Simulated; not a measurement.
**CH₅FMoN₂: inputs that go wrong**

Aim: try 4 inputs for CH₅FMoN₂ as typed, read how each ends, and find what has to change.

Program: an electronic-structure code, Gaussian basis. Level of theory: the settings change from run to run. These are calculated values, not measurements.

1 further run of the same task is left out (for a known fault of the program).

## Step 1: The molecule

The geometry comes from an earlier relaxation with PBE0-D4 in a triple-zeta def2 set; it is a stationary point, not always the lowest conformer. Mo takes a core potential in def2 sets; no spin-orbit term is included.

SMILES `[CH3][Mo](=[NH])(=[NH])[F]`, 10 atoms, charge 0, spin multiplicity 1.

Atoms are counted from 1 here; the program's logs count them from 0.

Bond lengths: C1–Mo2 2.103 Å, C1–H6 1.094 Å, C1–H7 1.090 Å, C1–H8 1.094 Å, Mo2–N3 1.720 Å, Mo2–N4 1.720 Å, Mo2–F5 1.868 Å, N3–H9 1.011 Å, N4–H10 1.011 Å. Angles: Mo2–C1–H6 108.0°, Mo2–C1–H7 112.6°, Mo2–C1–H8 108.0°, H6–C1–H7 109.0°, H6–C1–H8 110.2°, H7–C1–H8 109.0°, C1–Mo2–N3 103.3°, C1–Mo2–N4 103.3°, C1–Mo2–F5 112.4°, N3–Mo2–N4 110.4°, N3–Mo2–F5 113.3°, N4–Mo2–F5 113.3°, Mo2–N3–H9 153.4°, Mo2–N4–H10 153.4°.

## Step 2: Attempt 1

File in.yaml:

```yaml
crystal:
  periodic: [false, false, false]
  atoms:
    - {symbol: C, position_ang: [-1.329862, -0.370883, -0.475593]}
    - {symbol: Mo, position_ang: [0.329747, 0.549740, 0.450370]}
    - {symbol: N, position_ang: [0.999239, -0.730948, 1.393994]}
    - {symbol: N, position_ang: [1.353788, 0.766031, -1.041569]}
    - {symbol: F, position_ang: [-0.182716, 2.100282, 1.293277]}
    - {symbol: H, position_ang: [-2.103831, -0.677939, 0.324174]}
    - {symbol: H, position_ang: [-1.102342, -1.279370, -0.961982]}
    - {symbol: H, position_ang: [-1.745421, 0.308871, -1.199883]}
    - {symbol: H, position_ang: [1.677383, -1.360607, 1.725024]}
    - {symbol: H, position_ang: [2.154543, 0.689217, -1.476381]}
basis:
  gaussian: {orbitals: def2-TZVP, fitting: {mean_field: cc-pVTZ-jkfit}}
magnetization: {spin_polarized: true, initial_magnetization: 0}
hamiltonian: {xc: {name: revPBE0}, dispersion: d3bj}
scf: {lower_state_search: full}
```

Command:

```
$ dft run in.yaml --threads 4 --pin off --events-out ev --progress --plain --max-ram 10444MiB
```

Log:

```text
Functional definition: revPBE0
  name "revPBE0"
  cite "Zhang & Yang, Phys. Rev. Lett. 80, 890 (1998) doi:10.1103/PhysRevLett.80.890"
  cite "Adamo & Barone, J. Chem. Phys. 110, 6158 (1999) doi:10.1063/1.478522"
  cite "Perdew, Burke & Ernzerhof, Phys. Rev. Lett. 77, 3865 (1996) doi:10.1103/PhysRevLett.77.3865"
  parameter a = 0.25
  parameter kappa = 1.245
  parameter beta = 0.06672455060314922
  exchange = (1 - a)*pbe_x(kappa = kappa, mu = beta*pi^2/3) + a*exact_x
  correlation = pbe_c(beta = beta)
Error: <dir> the basis set cc-pVTZ-JKFIT has no functions for Mo
```

It took 0.05 s on 4 threads of Arm Neoverse V1, shared host.

Diagnosis: Refused before any calculation. The fitting set named has no entry for an element of this molecule. Cure: leave the fitting key out, or name a set that covers all elements and suits the basis. Its coordinates are also moved off the relaxed structure.

## Step 3: Attempt 2

File in.yaml:

```yaml
crystal:
  periodic: [false, false, false]
  atoms:
    - {symbol: C, position_ang: [-1.361051, -0.404679, -0.473748]}
    - {symbol: Mo, position_ang: [0.321392, 0.522668, 0.381660]}
    - {symbol: N, position_ang: [1.356302, 1.085059, -0.666521]}
    - {symbol: N, position_ang: [1.356302, 0.785059, -0.966521]}
    - {symbol: F, position_ang: [-0.118435, 2.093271, 1.292158]}
    - {symbol: H, position_ang: [-2.062347, -0.641475, 0.331885]}
    - {symbol: H, position_ang: [-1.108909, -1.321344, -1.006205]}
    - {symbol: H, position_ang: [-1.815888, 0.301471, -1.174764]}
    - {symbol: H, position_ang: [1.690920, -1.341064, 1.701093]}
    - {symbol: H, position_ang: [2.212720, 0.653483, -1.487876]}
basis:
  gaussian: {orbitals: cc-pVTZ-DK}
hamiltonian: {xc: {name: BHLYP}}
```

The command is unchanged.

Log:

```text
Functional definition: BHLYP
  name "BHLYP"
  cite "Becke, J. Chem. Phys. 98, 1372 (1993) doi:10.1063/1.464304"
  cite "Becke, Phys. Rev. A 38, 3098 (1988) doi:10.1103/PhysRevA.38.3098"
  cite "Lee, Yang & Parr, Phys. Rev. B 37, 785 (1988) doi:10.1103/PhysRevB.37.785"
  parameter a = 0.5
  exchange = (1 - a)*b88_x + a*exact_x
  correlation = lyp_c
1907 factors; their error is unknown
mean field evaluation 1: about -116680.1245 eV, gradient 1.7e2 eV
mean field evaluation 2: about -116617.0883 eV, gradient 2.3e2 eV
mean field evaluation 4: about -116707.7984 eV, gradient 5.2e1 eV
mean field evaluation 8: about -116714.1765 eV, gradient 7.8e-1 eV
mean field evaluation 16: about -116714.9197 eV, gradient 9.8e-2 eV
mean field -116714.91981526 eV, -4289.1941909966 hartree, gradient 5.8e-5 eV, S^2 0.000000; 0 other end points of the search recorded, 0 dependent functions left out
reference -116714.92004909 eV, -4289.1941995898 hartree; 38, 38 occupied and 229, 229 virtual orbitals, 1907 factors
Total energy: -116714.92004909 eV, -4289.1941995898 hartree
Relativity: scalar
```

Run time: 7.5 s. Hardware: 4 threads of Arm Neoverse V1, shared host; peak memory 0.73 GiB.

**Diagnosis.** It ended without an error, which proves nothing about the input. One atom was put on top of another. The shortest distance is 0.42 Å (N3–N4), against 1.01 Å in the relaxed molecule. Its energy is no property of the relaxed molecule. To mend it, restore the atom's position.

## Step 4: Attempt 3

File in.yaml:

```yaml
crystal:
  periodic: [false, false, false]
  atoms:
    - {symbol: C, position_ang: [-1.356358, -0.441123, -0.494838]}
    - {symbol: Mo, position_ang: [0.421929, 0.719761, 0.535025]}
    - {symbol: N, position_ang: [1.059947, -0.705690, 1.375914]}
    - {symbol: N, position_ang: [1.360597, 0.789981, -0.954747]}
    - {symbol: F, position_ang: [-0.051084, 2.053949, 1.311766]}
    - {symbol: H, position_ang: [-2.098842, -0.517019, 0.243473]}
    - {symbol: H, position_ang: [-1.150027, -1.378311, -1.066573]}
    - {symbol: H, position_ang: [-1.793785, 0.353800, -1.061394]}
    - {symbol: H, position_ang: [1.768467, -1.413672, 1.715509]}
    - {symbol: H, position_ang: [2.238613, 0.548495, -1.515825]}
basis:
  gaussian: {orbitals: def2-TZVPPP, nuclear_model: gaussian}
total_charge: 1
magnetization: {spin_polarized: true, initial_magnetization: 1}
hamiltonian: {xc: {name: SVWN5}}
```

The command is unchanged.

Log:

```text
Error: <dir> can't be read: No such file or directory (os error 2)
```

Run time: 0.05 s. Hardware: 4 threads of Arm Neoverse V1, shared host.

**Diagnosis.** The run ended at the input check. Its message: «<dir> can't be read: No such file or directory (os error 2)» The program finds no basis under the name given. Remedy: choose a basis that the program's library holds for every element. The input also asks for charge 1 and multiplicity 2, not those of the species named; set them back first. Its coordinates are also moved off the relaxed structure.

## Step 5: Attempt 4

File in.yaml:

```yaml
crystal:
  periodic: [false, false, false]
  atoms:
    - {symbol: C, position_ang: [-1.429103, -0.424913, -0.497436]}
    - {symbol: Mo, position_ang: [0.337462, 0.548801, 0.400743]}
    - {symbol: N, position_ang: [1.016708, -0.733517, 1.475375]}
    - {symbol: N, position_ang: [1.424118, 0.824312, -1.014848]}
    - {symbol: F, position_ang: [-0.124357, 2.197934, 1.356766]}
    - {symbol: H, position_ang: [-2.165464, -0.673549, 0.348479]}
    - {symbol: H, position_ang: [-1.164354, -1.387412, -1.056516]}
    - {symbol: H, position_ang: [-1.906682, 0.316545, -1.233502]}
    - {symbol: H, position_ang: [1.775466, -1.408118, 1.786148]}
    - {symbol: H, position_ang: [2.323356, 0.686157, -1.562269]}
basis:
  gaussian: {orbitals: def2-SVP}
hamiltonian: {xc: {name: HF}}
correlation: {method: mp2, frozen_orbitals: {C: 9}}
scf: {lower_state_search: light}
```

Launched as before.

Log:

```text
Functional definition: HF
  name "HF"
  cite "Fock, Z. Phys. 61, 126 (1930) doi:10.1007/BF01340294"
  parent pbe
  exchange = exact_x
  correlation = 0
Error: "frozen_orbitals" has no count for Mo
```

Run time: 0.05 s. Hardware: 4 threads of Arm Neoverse V1, shared host.

What is wrong: The program refused the input. Frozen orbitals are typed for one element alone, and the program wants a count for each. Its coordinates are also moved off the relaxed structure. Fix: leave frozen_orbitals out, or give every element a count that its core really has.

## Step 6: Summary

```csv
attempt,level,ended,cause,time
1,revPBE0/def2-TZVP,refused,the fitting set named has no entry for an element of this molecule,0.05 s
2,BHLYP/cc-pVTZ-DK,converged,one atom was put on top of another,7.5 s
3,SVWN5/def2-TZVPPP,refused,the program finds no basis under the name given,0.05 s
4,MP2/def2-SVP,refused,"frozen orbitals are typed for one element alone, and the program wants a count for each",0.05 s
```

**Reading.** 3 refused, 1 converged. A refusal costs next to no computing time. The dangerous case is the input that converges on a wrong geometry, charge, spin, basis or grid: often only a look at the input shows it.
